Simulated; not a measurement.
# C₅H₁₃Cl₂NOZr: one molecule under many settings

Aim: run C₅H₁₃Cl₂NOZr under a spread of inputs, and see what each costs and gives.

Computed with an electronic-structure code, Gaussian basis. Level: the settings change from run to run.

## 1. The geometry

The geometry comes from an earlier relaxation with PBE0-D4 in a triple-zeta def2 set; it is a stationary point, not always the lowest conformer. Zr takes a core potential in def2 sets; no spin-orbit term is included.

SMILES `C[O][Zr]([Cl])([Cl])[NH]C(C)(C)C`, 23 atoms, charge 0, spin multiplicity 1.

Atoms are counted from 1 here; the program's logs count them from 0.

Bond lengths: C1–O2 1.393 Å, C1–H11 1.094 Å, C1–H12 1.094 Å, C1–H13 1.094 Å, O2–Zr3 1.885 Å, Zr3–Cl4 2.374 Å, Zr3–Cl5 2.374 Å, Zr3–N6 2.003 Å, N6–C7 1.461 Å, N6–H14 1.021 Å, C7–C8 1.527 Å, C7–C9 1.528 Å, C7–C10 1.522 Å, C8–H15 1.094 Å, C8–H16 1.092 Å, C8–H17 1.093 Å, C9–H18 1.093 Å, C9–H19 1.094 Å and more. Angles: O2–C1–H11 110.2°, O2–C1–H12 109.8°, O2–C1–H13 110.2°, H11–C1–H12 108.8°, H11–C1–H13 108.9°, H12–C1–H13 108.8°, C1–O2–Zr3 175.0°, O2–Zr3–Cl4 111.3°, O2–Zr3–Cl5 111.3°, O2–Zr3–N6 108.3°, Cl4–Zr3–Cl5 109.9°, Cl4–Zr3–N6 108.0°, Cl5–Zr3–N6 107.9°, Zr3–N6–C7 141.2°, Zr3–N6–H14 109.9°, C7–N6–H14 108.9°, N6–C7–C8 109.2°, N6–C7–C9 109.2° and more.

## 2. HSE06/x2c-TZVPPall

Options: coordinates scaled by 1.12.

The input, in.yaml:

```yaml
crystal:
  periodic: [false, false, false]
  atoms:
    - {symbol: C, position_ang: [2.441072, -1.818545, -2.571537]}
    - {symbol: O, position_ang: [1.053355, -1.122884, -2.413295]}
    - {symbol: Zr, position_ang: [-0.851372, -0.213767, -2.376658]}
    - {symbol: Cl, position_ang: [-2.761119, -1.949913, -3.014946]}
    - {symbol: Cl, position_ang: [-0.952003, 1.882039, -4.009156]}
    - {symbol: N, position_ang: [-1.246062, 0.514864, -0.292384]}
    - {symbol: C, position_ang: [-0.555827, 0.571038, 1.190737]}
    - {symbol: C, position_ang: [-1.556755, -0.250478, 2.308751]}
    - {symbol: C, position_ang: [-0.371771, 2.204606, 1.664598]}
    - {symbol: C, position_ang: [0.971256, -0.183118, 1.125956]}
    - {symbol: H, position_ang: [2.295690, -2.969660, -2.964100]}
    - {symbol: H, position_ang: [3.020580, -1.839617, -1.491645]}
    - {symbol: H, position_ang: [3.131513, -1.207997, -3.378272]}
    - {symbol: H, position_ang: [-2.271881, 1.017519, -0.243650]}
    - {symbol: H, position_ang: [-2.663901, 0.270466, 2.363656]}
    - {symbol: H, position_ang: [-1.702838, -1.417901, 1.975069]}
    - {symbol: H, position_ang: [-1.072073, -0.222440, 3.432504]}
    - {symbol: H, position_ang: [0.137571, 2.283316, 2.774966]}
    - {symbol: H, position_ang: [-1.458255, 2.768274, 1.708325]}
    - {symbol: H, position_ang: [0.334961, 2.804509, 0.866970]}
    - {symbol: H, position_ang: [0.867045, -1.354444, 0.786457]}
    - {symbol: H, position_ang: [1.503203, -0.152186, 2.226421]}
    - {symbol: H, position_ang: [1.707588, 0.386318, 0.331243]}
basis:
  gaussian: {orbitals: x2c-TZVPPall}
hamiltonian: {xc: {name: HSE06}}
output: {forces: true}
```

Started as:

```
> dft run in.yaml --threads 4 --pin off --events-out ev --progress --plain --max-ram 66560MiB --backend cuda --devices 0, --max-vram 37GiB
```

Standard output, shortened:

```text
Functional definition: HSE06
  name "HSE06"
  cite "Heyd, Scuseria & Ernzerhof, J. Chem. Phys. 118, 8207 (2003) doi:10.1063/1.1564060"
  cite "Krukau, Vydrov, Izmaylov & Scuseria, J. Chem. Phys. 125, 224106 (2006) doi:10.1063/1.2404663"
  cite "Heyd & Scuseria, J. Chem. Phys. 120, 7274 (2004) doi:10.1063/1.1668634"
  cite "Ernzerhof & Perdew, J. Chem. Phys. 109, 3313 (1998) doi:10.1063/1.476928"
  cite "Perdew, Burke & Ernzerhof, Phys. Rev. Lett. 77, 3865 (1996) doi:10.1103/PhysRevLett.77.3865"
  parent pbe
[...]
  # The whole range is PBE's own exchange, as in plane waves. The composition of these papers is wPBEh.
[...]
3204 factors; their error is unknown
207 factors; integrals over basis functions are off by at most 3.7e-7 eV
[...]
mean field -131956.08427679 eV, -4849.2966541255 hartree, gradient 1.9e-5 eV, S^2 0.000000; 0 other end points of the search recorded, 0 dependent functions left out
[...]
reference -131956.08436555 eV, -4849.2966573876 hartree; 66, 66 occupied and 496, 496 virtual orbitals, 3204 factors
Total energy: -131956.08436555 eV, -4849.2966573876 hartree
Relativity: scalar
Atom 0 at     2.441072    -1.818545    -2.571537 Å, force    -0.164746     0.073627    -0.013539 eV/Å
Atom 1 at     1.053355    -1.122884    -2.413295 Å, force    -0.355833     0.103146    -0.257185 eV/Å
Atom 2 at    -0.851372    -0.213767    -2.376658 Å, force     1.661834    -0.443962     1.301649 eV/Å
[...]
Atom 7 at    -1.556755    -0.250478     2.308751 Å, force    -0.106929    -0.026602    -0.117356 eV/Å
Atom 8 at    -0.371771     2.204606     1.664598 Å, force    -0.071846     0.046653    -0.137050 eV/Å
Atom 9 at     0.971256    -0.183118     1.125956 Å, force    -0.076646     0.011294    -0.097743 eV/Å
Atom 10 at     2.295690    -2.969660    -2.964100 Å, force     0.134871     3.085014     1.036005 eV/Å
Atom 11 at     3.020580    -1.839617    -1.491645 Å, force    -1.736689     0.177819    -2.748146 eV/Å
Atom 12 at     3.131513    -1.207997    -3.378272 Å, force    -2.018696    -1.453290     2.102434 eV/Å
Atom 13 at    -2.271881     1.017519    -0.243650 Å, force     3.292631    -1.560712     0.045809 eV/Å
Atom 14 at    -2.663901     0.270466     2.363656 Å, force     2.896536    -1.280206    -0.210777 eV/Å
Atom 15 at    -1.702838    -1.417901     1.975069 Å, force     0.440293     3.063155     0.791496 eV/Å
Atom 16 at    -1.072073    -0.222440     3.432504 Å, force    -1.146170    -0.001472    -2.957866 eV/Å
Atom 17 at     0.137571     2.283316     2.774966 Å, force    -1.311097    -0.342207    -2.868083 eV/Å
Atom 18 at    -1.458255     2.768274     1.708325 Å, force     2.768153    -1.546141    -0.140985 eV/Å
Atom 19 at     0.334961     2.804509     0.866970 Å, force    -1.833944    -1.650211     2.028750 eV/Å
Atom 20 at     0.867045    -1.354444     0.786457 Å, force     0.169716     3.057340     0.860640 eV/Å
Atom 21 at     1.503203    -0.152186     2.226421 Å, force    -1.494398    -0.013085    -2.809017 eV/Å
Atom 22 at     1.707588     0.386318     0.331243 Å, force    -1.992856    -1.420833     2.031127 eV/Å
Dipole moment:     0.715404    -0.121433     0.830357 e Å
```

It took 8 s on 1 × H100 (card shared with other runs) with 4 threads of AMD EPYC 7R13, shared host.

Largest force 3.644 eV/Å, dipole 5.30 D.

## 3. B2PLYP/ANO-RCC-VTZP

Set apart from the defaults: charge -1, multiplicity 2, a point charge of 2.00 e beside it, relativity set to scalar, the search for lower states set to light.

The input, in.yaml:

```yaml
crystal:
  periodic: [false, false, false]
  atoms:
    - {symbol: C, position_ang: [2.179528, -1.623701, -2.296015]}
    - {symbol: O, position_ang: [0.940495, -1.002575, -2.154727]}
    - {symbol: Zr, position_ang: [-0.760154, -0.190864, -2.122016]}
    - {symbol: Cl, position_ang: [-2.465285, -1.740994, -2.691916]}
    - {symbol: Cl, position_ang: [-0.850002, 1.680392, -3.579604]}
    - {symbol: N, position_ang: [-1.112555, 0.459700, -0.261057]}
    - {symbol: C, position_ang: [-0.496274, 0.509856, 1.063158]}
    - {symbol: C, position_ang: [-1.389960, -0.223641, 2.061385]}
    - {symbol: C, position_ang: [-0.331938, 1.968398, 1.486248]}
    - {symbol: C, position_ang: [0.867193, -0.163498, 1.005318]}
    - {symbol: H, position_ang: [2.049723, -2.651482, -2.646518]}
    - {symbol: H, position_ang: [2.696947, -1.642515, -1.331826]}
    - {symbol: H, position_ang: [2.795994, -1.078569, -3.016314]}
    - {symbol: H, position_ang: [-2.028465, 0.908500, -0.217544]}
    - {symbol: H, position_ang: [-2.378483, 0.241487, 2.110407]}
    - {symbol: H, position_ang: [-1.520391, -1.265983, 1.763454]}
    - {symbol: H, position_ang: [-0.957208, -0.198607, 3.064736]}
    - {symbol: H, position_ang: [0.122831, 2.038675, 2.477649]}
    - {symbol: H, position_ang: [-1.302013, 2.471673, 1.525291]}
    - {symbol: H, position_ang: [0.299073, 2.504026, 0.774081]}
    - {symbol: H, position_ang: [0.774147, -1.209325, 0.702194]}
    - {symbol: H, position_ang: [1.342146, -0.135880, 1.987876]}
    - {symbol: H, position_ang: [1.524632, 0.344927, 0.295752]}
basis:
  gaussian: {orbitals: ANO-RCC-VTZP, point_charges: [{charge: 2.00, position_ang: [7.452, -0.492, 0.089]}]}
total_charge: -1
magnetization: {spin_polarized: true, initial_magnetization: 1}
hamiltonian: {xc: {name: B2PLYP}, pseudopotentials: {relativity: scalar}}
scf: {lower_state_search: light}
```

The command is unchanged.

Standard output, shortened:

```text
Functional definition: B2PLYP
  name "B2PLYP"
  cite "Grimme, J. Chem. Phys. 124, 034108 (2006) doi:10.1063/1.2148954"
  cite "Becke, Phys. Rev. A 38, 3098 (1988) doi:10.1103/PhysRevA.38.3098"
  cite "Lee, Yang & Parr, Phys. Rev. B 37, 785 (1988) doi:10.1103/PhysRevB.37.785"
[...]
3182 factors; integrals over basis functions are off by at most 1.1e-3 eV
[...]
a density is far from that of the atoms, so the factors are made again for it
3311 factors; integrals over basis functions are off by at most 1.0e-3 eV
[...]
mean field -131950.73688148 eV, -4849.1001409726 hartree, gradient 2.0e-6 eV, S^2 0.750067; 1 other end points of the search recorded, 0 dependent functions left out
31 core orbitals not correlated: weight in the atoms' cores, before any rotation towards them, 1.000 or more for the frozen orbitals, at most 0.000 for the correlated occupied ones
reference -131950.73719014 eV, -4849.1001523156 hartree; 36, 35 occupied and 461, 462 virtual orbitals, 3311 factors
second order -70.28835048 eV of doubles, -0.00000000 eV of singles
Total energy: -131969.71504477 eV, -4849.7975756097 hartree
Relativity: scalar
```

Run time: 48 s. Hardware: 1 × H100 (card shared with other runs) with 4 threads of AMD EPYC 7R13, shared host; peak host memory 4.9 GiB.

⟨S²⟩ 0.750.

## 4. SVWN5/ANO-RCC-VTZP

This run has the search for lower states set to off.

in.yaml: that of step 3 with these lines changed.

```diff
@@ -27,6 +27,5 @@
 basis:
-  gaussian: {orbitals: ANO-RCC-VTZP, point_charges: [{charge: 2.00, position_ang: [7.452, -0.492, 0.089]}]}
-total_charge: -1
-magnetization: {spin_polarized: true, initial_magnetization: 1}
-hamiltonian: {xc: {name: B2PLYP}, pseudopotentials: {relativity: scalar}}
-scf: {lower_state_search: light}
+  gaussian: {orbitals: ANO-RCC-VTZP}
+hamiltonian: {xc: {name: SVWN5}}
+scf: {lower_state_search: off}
+output: {forces: true}
```

Launched as before.

Standard output, shortened:

```text
Functional definition: SVWN5
  name "SVWN5"
  cite "Dirac, Proc. Camb. Phil. Soc. 26, 376 (1930) doi:10.1017/S0305004100016108"
  cite "Slater, Phys. Rev. 81, 385 (1951) doi:10.1103/PhysRev.81.385"
  cite "Vosko, Wilk & Nusair, Can. J. Phys. 58, 1200 (1980) doi:10.1139/p80-159"
[...]
3494 factors; their error is unknown
[...]
mean field -131710.79849495 eV, -4840.2825679038 hartree, gradient 7.8e-6 eV, S^2 0.000000; 0 other end points of the search recorded, 0 dependent functions left out
[...]
reference -131710.79859692 eV, -4840.2825716512 hartree; 66, 66 occupied and 462, 462 virtual orbitals, 3494 factors
Total energy: -131710.79859692 eV, -4840.2825716512 hartree
Relativity: scalar
Atom 0 at     2.179528    -1.623701    -2.296015 Å, force    -0.472473     0.231915     0.032665 eV/Å
Atom 1 at     0.940495    -1.002575    -2.154727 Å, force    -0.074897     0.049510     0.054229 eV/Å
[...]
Atom 15 at    -1.520391    -1.265983     1.763454 Å, force    -0.017472    -0.264698    -0.101935 eV/Å
Atom 16 at    -0.957208    -0.198607     3.064736 Å, force     0.132923     0.025007     0.246232 eV/Å
Atom 17 at     0.122831     2.038675     2.477649 Å, force     0.114583    -0.013026     0.256231 eV/Å
Atom 18 at    -1.302013     2.471673     1.525291 Å, force    -0.263014     0.106866     0.006018 eV/Å
Atom 19 at     0.299073     2.504026     0.774081 Å, force     0.165207     0.113664    -0.201392 eV/Å
Atom 20 at     0.774147    -1.209325     0.702194 Å, force    -0.058205    -0.293949    -0.112328 eV/Å
Atom 21 at     1.342146    -0.135880     1.987876 Å, force     0.100812     0.021194     0.266781 eV/Å
Atom 22 at     1.524632     0.344927     0.295752 Å, force     0.159386     0.155959    -0.231248 eV/Å
Dipole moment:     0.599212    -0.100345     0.699591 e Å
Checks for a lower state left out: stability, starts, cluster_reference, orbital_swaps, neighbouring_geometries, increment
```

Wall time 15 s (1 × H100 (card shared with other runs) with 4 threads of AMD EPYC 7R13, shared host); peak host memory 1.7 GiB.

Largest force 0.657 eV/Å, dipole 4.45 D.

## 5. revPBE/def2-mTZVP

Options: finite nuclei, high accuracy.

in.yaml: that of step 4 with these lines changed.

```diff
@@ -27,5 +27,4 @@
 basis:
-  gaussian: {orbitals: ANO-RCC-VTZP}
-hamiltonian: {xc: {name: SVWN5}}
-scf: {lower_state_search: off}
-output: {forces: true}
+  gaussian: {orbitals: def2-mTZVP, nuclear_model: gaussian}
+hamiltonian: {xc: {name: revPBE}}
+accuracy: high
```

Started as:

```
> dft run in.yaml --threads 4 --pin off --events-out ev --progress --plain --max-ram 66560MiB --backend cpu
```

Standard output:

```text
Functional definition: revPBE
  name "revPBE"
  cite "Zhang & Yang, Phys. Rev. Lett. 80, 890 (1998) doi:10.1103/PhysRevLett.80.890"
  cite "Perdew, Burke & Ernzerhof, Phys. Rev. Lett. 77, 3865 (1996) doi:10.1103/PhysRevLett.77.3865"
  parameter kappa = 1.245
  parameter beta = 0.06672455060314922
  exchange = pbe_x(kappa = kappa, mu = beta*pi^2/3)
  correlation = pbe_c(beta = beta)
5391 factors; integrals over basis functions are off by at most 6.4e-8 eV
mean field evaluation 1: about -35231.9715 eV, gradient 1.2e2 eV
mean field evaluation 2: about -34938.7946 eV, gradient 3.6e2 eV
mean field evaluation 4: about -35259.1681 eV, gradient 4.8e1 eV
mean field evaluation 8: about -35263.8896 eV, gradient 1.5e0 eV
mean field evaluation 16: about -35263.8867 eV, gradient 2.8e-3 eV
mean field -35263.88673664 eV, -1295.9239348504 hartree, gradient 2.8e-8 eV, S^2 0.000000; 0 other end points of the search recorded, 0 dependent functions left out
reference -35263.88674641 eV, -1295.9239352095 hartree; 52, 52 occupied and 202, 202 virtual orbitals, 5391 factors
Total energy: -35263.88674641 eV, -1295.9239352095 hartree
```

Run time: 22 s. Hardware: 4 threads of AMD EPYC 7R13, shared host; peak memory 2.1 GiB.

## 6. PBE/ANO-RCC-VTZP

This run has charge +1, multiplicity 2, restricted open-shell orbitals.

in.yaml: that of step 5 with these lines changed.

```diff
@@ -27,4 +27,5 @@
 basis:
-  gaussian: {orbitals: def2-mTZVP, nuclear_model: gaussian}
-hamiltonian: {xc: {name: revPBE}}
-accuracy: high
+  gaussian: {orbitals: ANO-RCC-VTZP}
+total_charge: 1
+magnetization: {spin_polarized: false, initial_magnetization: 1}
+hamiltonian: {xc: {name: PBE}}
```

Started as:

```
> dft run in.yaml --threads 4 --pin off --events-out ev --progress --plain --max-ram 66560MiB --backend cuda --devices 0, --max-vram 37GiB
```

Standard output, shortened:

```text
Functional definition: PBE
  name "PBE"
  cite "Perdew, Burke & Ernzerhof, Phys. Rev. Lett. 77, 3865 (1996) doi:10.1103/PhysRevLett.77.3865"
  parent pbe
[...]
3494 factors; their error is unknown
[...]
mean field -131949.73390597 eV, -4849.0632823024 hartree, gradient 4.2e-6 eV, S^2 0.750000; 11 other end points of the search recorded, 0 dependent functions left out
reference -131949.73399753 eV, -4849.0632856671 hartree; 66, 65 occupied and 462, 463 virtual orbitals, 3494 factors
Total energy: -131949.73399753 eV, -4849.0632856671 hartree
Relativity: scalar
```

Wall time 22 s (1 × H100 (card shared with other runs) with 4 threads of AMD EPYC 7R13, shared host); peak host memory 1.6 GiB.

(Continued in part 2 of 2.)
